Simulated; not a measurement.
# Ionisation energy and size from Rb⁴⁺ to Pd⁴⁺

Aim: how ionisation energy and size change along these elements, and how far this level of theory lands from NIST. Each species and its ion are run in their NIST ground configurations.

Program: a radial shooting solver on a logarithmic mesh, Libxc functionals. Level of theory: Dirac Kohn-Sham, PBE, spin-unpolarised, spherical densities, finite nucleus; open shells fill j = l - 1/2 first. These are calculated values, not measurements, unless marked.

### 1 What is computed

- species: Rb⁴⁺, Sr⁴⁺, Zr⁴⁺, Nb⁴⁺, Mo⁴⁺, Tc⁴⁺, Ru⁴⁺, Rh⁴⁺, Pd⁴⁺
- runs: 18, each species and its next ion

### 2 Rb⁴⁺, [Ar] 3d10 4s2 4p3

The run's settings:

```text
Z 37
configuration [Ar] 3d10 4s2 4p3
relativity Dirac
functional pbe,pbe
spin unpolarised
j_filling energy
nucleus finite rms 4.2036 fm
c 137.035999084
```

### 3 Rb⁵⁺, [Ar] 3d10 4s2 4p2

Settings, as their differences from step 2:

```diff
@@ -1,3 +1,3 @@
 Z 37
-configuration [Ar] 3d10 4s2 4p3
+configuration [Ar] 3d10 4s2 4p2
 relativity Dirac
```

### 4 Sr⁴⁺, [Ar] 3d10 4s2 4p4

The run's settings:

```text
Z 38
configuration [Ar] 3d10 4s2 4p4
relativity Dirac
functional pbe,pbe
spin unpolarised
j_filling energy
nucleus finite rms 4.224 fm
c 137.035999084
```

### 5 Sr⁵⁺, [Ar] 3d10 4s2 4p3

Settings, as their differences from step 4:

```diff
@@ -1,3 +1,3 @@
 Z 38
-configuration [Ar] 3d10 4s2 4p4
+configuration [Ar] 3d10 4s2 4p3
 relativity Dirac
```

### 6 Zr⁴⁺, [Kr]

The run's settings:

```text
Z 40
configuration [Kr]
relativity Dirac
functional pbe,pbe
spin unpolarised
j_filling energy
nucleus finite rms 4.2694 fm
c 137.035999084
```

### 7 Zr⁵⁺, [Ar] 3d10 4s2 4p5

Settings, as their differences from step 6:

```diff
@@ -1,3 +1,3 @@
 Z 40
-configuration [Kr]
+configuration [Ar] 3d10 4s2 4p5
 relativity Dirac
```

### 8 Nb⁴⁺, [Kr] 4d1

The run's settings:

```text
Z 41
configuration [Kr] 4d1
relativity Dirac
functional pbe,pbe
spin unpolarised
j_filling energy
nucleus finite rms 4.324 fm
c 137.035999084
```

### 9 Nb⁵⁺, [Kr]

Settings, as their differences from step 8:

```diff
@@ -1,3 +1,3 @@
 Z 41
-configuration [Kr] 4d1
+configuration [Kr]
 relativity Dirac
```

### 10 Mo⁴⁺, [Kr] 4d2

The run's settings:

```text
Z 42
configuration [Kr] 4d2
relativity Dirac
functional pbe,pbe
spin unpolarised
j_filling energy
nucleus finite rms 4.4091 fm
c 137.035999084
```

### 11 Mo⁵⁺, [Kr] 4d1

Settings, as their differences from step 10:

```diff
@@ -1,3 +1,3 @@
 Z 42
-configuration [Kr] 4d2
+configuration [Kr] 4d1
 relativity Dirac
```

### 12 Tc⁴⁺, [Kr] 4d3

The run's settings:

```text
Z 43
configuration [Kr] 4d3
relativity Dirac
functional pbe,pbe
spin unpolarised
j_filling energy
nucleus finite rms 4.4112 fm
c 137.035999084
```

### 13 Tc⁵⁺, [Kr] 4d2

Settings, as their differences from step 12:

```diff
@@ -1,3 +1,3 @@
 Z 43
-configuration [Kr] 4d3
+configuration [Kr] 4d2
 relativity Dirac
```

### 14 Ru⁴⁺, [Kr] 4d4

The run's settings:

```text
Z 44
configuration [Kr] 4d4
relativity Dirac
functional pbe,pbe
spin unpolarised
j_filling energy
nucleus finite rms 4.4809 fm
c 137.035999084
```

### 15 Ru⁵⁺, [Kr] 4d3

Settings, as their differences from step 14:

```diff
@@ -1,3 +1,3 @@
 Z 44
-configuration [Kr] 4d4
+configuration [Kr] 4d3
 relativity Dirac
```

### 16 Rh⁴⁺, [Kr] 4d5

The run's settings:

```text
Z 45
configuration [Kr] 4d5
relativity Dirac
functional pbe,pbe
spin unpolarised
j_filling energy
nucleus finite rms 4.4945 fm
c 137.035999084
```

### 17 Rh⁵⁺, [Kr] 4d4

Settings, as their differences from step 16:

```diff
@@ -1,3 +1,3 @@
 Z 45
-configuration [Kr] 4d5
+configuration [Kr] 4d4
 relativity Dirac
```

### 18 Pd⁴⁺, [Kr] 4d6

The run's settings:

```text
Z 46
configuration [Kr] 4d6
relativity Dirac
functional pbe,pbe
spin unpolarised
j_filling energy
nucleus finite rms 4.5318 fm
c 137.035999084
```

### 19 Pd⁵⁺, [Kr] 4d5

Settings, as their differences from step 18:

```diff
@@ -1,3 +1,3 @@
 Z 46
-configuration [Kr] 4d6
+configuration [Kr] 4d5
 relativity Dirac
```

What does the calculation give? Wanted: for each run, species; configuration; Δ-SCF; NIST; −ε(HOMO); its level; widest level; its <r>.

**Answer**, as computed:

```
species      configuration  Δ-SCF (eV)          NIST (eV)  −ε(HOMO) (eV)  its level  widest level  its <r> (bohr)
   Rb⁴⁺  [Ar] 3d10 4s2 4p3      67.183      68.4 (theory)         60.041      4p3/2         4p3/2            1.53
   Sr⁴⁺  [Ar] 3d10 4s2 4p4      71.562     71 (semi-emp.)         64.083      4p3/2         4p3/2            1.45
   Zr⁴⁺               [Kr]      80.292  80.35 (semi-emp.)         72.167      4p3/2         4p3/2            1.32
   Nb⁴⁺           [Kr] 4d1      50.445      50.573 (exp.)         43.549      4d3/2         4d3/2            1.60
   Mo⁴⁺           [Kr] 4d2      53.635  54.42 (semi-emp.)         46.445      4d3/2         4d3/2            1.51
   Tc⁴⁺           [Kr] 4d3      56.747        57 (theory)         49.270      4d3/2         4d3/2            1.43
   Ru⁴⁺           [Kr] 4d4      59.798        59 (theory)         52.037      4d3/2         4d3/2            1.36
   Rh⁴⁺           [Kr] 4d5      62.262        63 (theory)         54.269      4d5/2         4d5/2            1.31
   Pd⁴⁺           [Kr] 4d6      65.185        61 (theory)         56.919      4d5/2         4d5/2            1.26
```

**Reading.** Reference values: NIST Atomic Spectra Database (exp. measured, semi-emp. semi-empirical, theory a theoretical value adopted there). By these runs, which need not match the measured order, Zr⁴⁺ holds its electron most tightly (80.292 eV) and Nb⁴⁺ least (50.445 eV); the widest outer orbital is the 4d3/2 of Nb⁴⁺. The Δ-SCF values miss the measured or semi-empirical entries by -0.1 % in the signed mean; the largest miss is -1.4 % (Mo⁴⁺). Elements between those listed are not part of this session, or gave no valid solution. Spin polarisation and multiplet splitting are left out, so open shells lie too high by an amount that depends on their filling.

**Sources of the measured values.**

NIST Atomic Spectra Database reports: ionisation energy of Nb⁴⁺ 50.5728 eV.

Cost: 18 timed runs behind this took 0.15 to 0.19 s of wall time each (median 0.17 s), on one thread (processor not recorded).
